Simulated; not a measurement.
# TiB (F-43m): relaxation followed by a look at the electronic structure

A script is to give a relaxation followed by a look at the electronic structure; the system is TiB (F-43m).

All numbers are computed with an electronic-structure code, driven from Python. The levels of theory stand in the script.

## (1) The system

The structure is cubic, space group F-43m (No. 216). Conventional cell: a = 4.202 Å, b = 4.202 Å, c = 4.202 Å, α = 90.00°, β = 90.00°, γ = 90.00°. Ti (site symmetry -43m) is surrounded by 4 B at 1.82 Å. B (site symmetry -43m) is surrounded by 4 Ti at 1.82 Å.

The script reads POSCAR:

```text
TiB
1.0
   0.00000000    2.10100000    2.10100000
   2.10100000    0.00000000    2.10100000
   2.10100000    2.10100000    0.00000000
Ti B
1 1
Direct
   0.25000000    0.25000000    0.25000000
   0.00000000    0.00000000    0.00000000
```

## (2) The code

Input file tib_pipeline.py:

```python
"""From the given cell of TiB to a relaxed cell, its gap and its density of states."""

import warnings

import dft as az
from ase.io import read
import numpy as np


def count_gap(report):
    # lowest empty less highest filled band, counting bands; zero where they overlap
    return max(report.get("gap_by_band_count_ev") or 0.0, 0.0)


def configured(crystal, spacing):
    return (
        crystal.calculation()
        .occupations("methfessel_paxton", width=0.15)
        .pseudopotentials("paw")
        .basis(550)
        .kpoints(spacing=spacing)
    )


def main() -> None:
    warnings.simplefilter("ignore", az.DeckWarning)

    atoms = read("POSCAR", format="vasp")
    tib = az.Crystal.from_ase(atoms)

    relaxed = configured(tib, 0.34).relax(cell=True, force_tolerance=0.02, max_steps=40).checkpoint(write="relax.run").run()
    cell = np.asarray(relaxed.lattice.cell_ang)
    print("relaxed edges (A):", np.linalg.norm(cell, axis=1).round(4), " volume:", round(abs(np.linalg.det(cell)), 3), "A^3")
    for site in relaxed.lattice.sites:
        print(" ", site.symbol, np.round(site.position_frac, 4) + 0.0)

    final = az.Crystal.from_checkpoint("relax.run")
    res = configured(final, 0.26).functional("lda").stress().band_table().density_of_states(energy_step=0.05).run()
    report = res.report
    dos = res.density_of_states()
    print(f"pressure at the relaxed cell {np.trace(report['stress_gpa']) / 3:.3f} GPa, gap by band count {count_gap(report):.3f} eV")
    if count_gap(report) == 0:
        print("states/eV at the Fermi level:", round(float(np.interp(dos.fermi_ev, dos.energies_ev, dos.spin_summed_g_bin_mean_per_ev)), 3))


if __name__ == "__main__":
    main()
```

## (3) The input behind the calls

The package turns the script's settings into the engine's input (first run):

```yaml
crystal:
  lattice:
    - [0.0, 2.101, 2.101]
    - [2.101, 0.0, 2.101]
    - [2.101, 2.101, 0.0]
  atoms:
    - { symbol: Ti, position: [0.25, 0.25, 0.25] }
    - { symbol: B, position: [0.0, 0.0, 0.0] }
basis:
  ecutwfc: 550.0
kpoints:
  mp_grid:
    kspacing: 0.34
hamiltonian:
  pseudopotentials:
    kind: paw
scf:
  occupations:
    method: methfessel_paxton
    width: 0.15
relax:
  f_tol: 0.02
  max_steps: 40
  cell: {}
checkpoint:
  write: relax.run
```

## (4) The run

Launch:

```sh
$ python tib_pipeline.py
```

Standard output:

```text
relaxed edges (A): [3.5067 3.5067 3.5067]  volume: 30.492 A^3
  Ti [0.25 0.25 0.25]
  B [0. 0. 0.]
pressure at the relaxed cell -6.365 GPa, gap by band count 0.000 eV
states/eV at the Fermi level: 1.817
```

It took 22 s on 1 thread of Arm Neoverse N1, shared host; peak memory 0.44 GiB.

## (5) What changed from run to run

The engine's inputs for the other runs:

Run 2, against run 1:

```diff
@@ -3,3 +3,3 @@
-    - [0.0, 2.101, 2.101]
-    - [2.101, 0.0, 2.101]
-    - [2.101, 2.101, 0.0]
+    - [1.1831992181909772e-34, 2.4796241503505185, 2.4796241503505185]
+    - [2.4796241503505185, -1.553065496077346e-33, 2.4796241503505185]
+    - [2.4796241503505185, 2.4796241503505185, -2.5068533465390634e-33]
@@ -8 +8 @@
-    - { symbol: B, position: [0.0, 0.0, 0.0] }
+    - { symbol: B, position: [-2.1007089271239484e-34, -1.2604253562743696e-34, 4.316001977545567e-34] }
@@ -13 +13 @@
-    kspacing: 0.34
+    kspacing: 0.26
@@ -14,0 +15 @@
+  xc: lda
@@ -21,6 +22,5 @@
-relax:
-  f_tol: 0.02
-  max_steps: 40
-  cell: {}
-checkpoint:
-  write: relax.run
+output:
+  dos:
+    de: 0.05
+  stress: true
+  eigenvalues: true
```

Lines on the test bed's own set-up are left out of the output.

## (6) Run by run

The 2 runs, in the order started:

| run | kind of run | k spacing | functional | energy (eV/atom) | final volume (Å³/atom) | pressure (GPa) | SCF cycles in all | CPU time (s) |
| --- | --- | --- | --- | --- | --- | --- | --- | --- |
| 1 | relaxation | 0.34 | not set | -1327.0821 | 15.25 | 0.00 | 40 | 16 |
| 2 | single point | 0.26 | lda | -1299.2308 | 15.25 | -6.36 | 5 | 3.8 |

Energies are free energies F = E - TS of the smeared occupations. Totals under unlike functionals or potentials can't be compared directly.

## (7) The relaxation of run 1, step by step

Step by step:

| step | energy from step 1 (eV/cell) | largest force component (eV/Å) | pressure (GPa) | volume (Å³) |
| --- | --- | --- | --- | --- |
| 1 | 0.0000 | 0.0000 | 119.91 | 18.55 |
| 2 | -1.6244 | 0.0000 | 67.38 | 21.40 |
| 3 | -2.5716 | 0.0000 | 32.77 | 24.52 |
| 4 | -3.0101 | 0.0000 | 10.40 | 27.93 |
| 5 | -3.0865 | 0.0000 | 0.08 | 30.43 |
| 6 | -3.0865 | 0.0000 | 0.00 | 30.46 |
| 7 | -3.0905 | 0.0000 | 0.12 | 30.46 |
| 8 | -3.0905 | 0.0000 | 0.00 | 30.49 |
| 9 | -3.0905 | 0.0000 | 0.00 | 30.49 |

Step 1 is the start. Steps 7, 9 each repeat the geometry before them on a plane-wave basis chosen anew, so the energy can jump there without any move.

Lengths and angles in the start's conventional setting:

|  | before | after | change |
| --- | --- | --- | --- |
| a (Å) | 4.202 | 4.959 | +18.0 % |
| b (Å) | 4.202 | 4.959 | +18.0 % |
| c (Å) | 4.202 | 4.959 | +18.0 % |
| volume (Å³/atom) | 9.27 | 15.25 | +64.4 % |
| shortest distance (Å) | 1.820 | 2.147 | +18.0 % |
| space group (0.01 Å) | F-43m | F-43m | same |

Forces and stress were held to the start's 24 operations: a distortion of lower symmetry was not tested.

## (8) Density of states

From dos.tsv among the run's results (run 2), states per cell in windows of 2 eV from the Fermi level (on a coarse mesh the curve is spiky, and it ends where the bands solved end):

| from | to | states |
| --- | --- | --- |
| -10 | -8 | 0.00 |
| -8 | -6 | 0.40 |
| -6 | -4 | 1.60 |
| -4 | -2 | 0.91 |
| -2 | 0 | 4.14 |
| 0 | 2 | 2.72 |
| 2 | 4 | 3.58 |
| 4 | 6 | 1.96 |
| 6 | 8 | 0.69 |

## (9) Summary of results

```
                                                  quantity                                                                      value
                                             runs compared                                                                          2
                          moves of the relaxation of run 1                                                                          6
energy gained in run 1 (ahead of the last change of basis)                                                            1545.3 meV/atom
                     last largest force component of run 1                                                                0.0000 eV/Å
                        relaxed conventional cell of run 1  a = 4.959 Å, b = 4.959 Å, c = 4.959 Å, α = 90.00°, β = 90.00°, γ = 90.00°
                           space group at the end of run 1                                                                      F-43m
```

**Reading.** In run 1, over 6 moves the cell grew by 64.4 % in volume, and the space group stayed F-43m. Notes:
- For a metal this k-point mesh is coarse: on a finer one energies can move by several to tens of meV an atom and pressures by half a GPa or more, differences at one mesh by less.
- The zero of the levels is a convention of the potentials, so an absolute Fermi energy is no work function.
- Where the second run takes another functional or mesh than the relaxation, its pressure isn't zero; pressure is positive in compression.
- The computed bands are complete only to about 3.9 eV above the Fermi level; beyond that the density of states is undercounted.
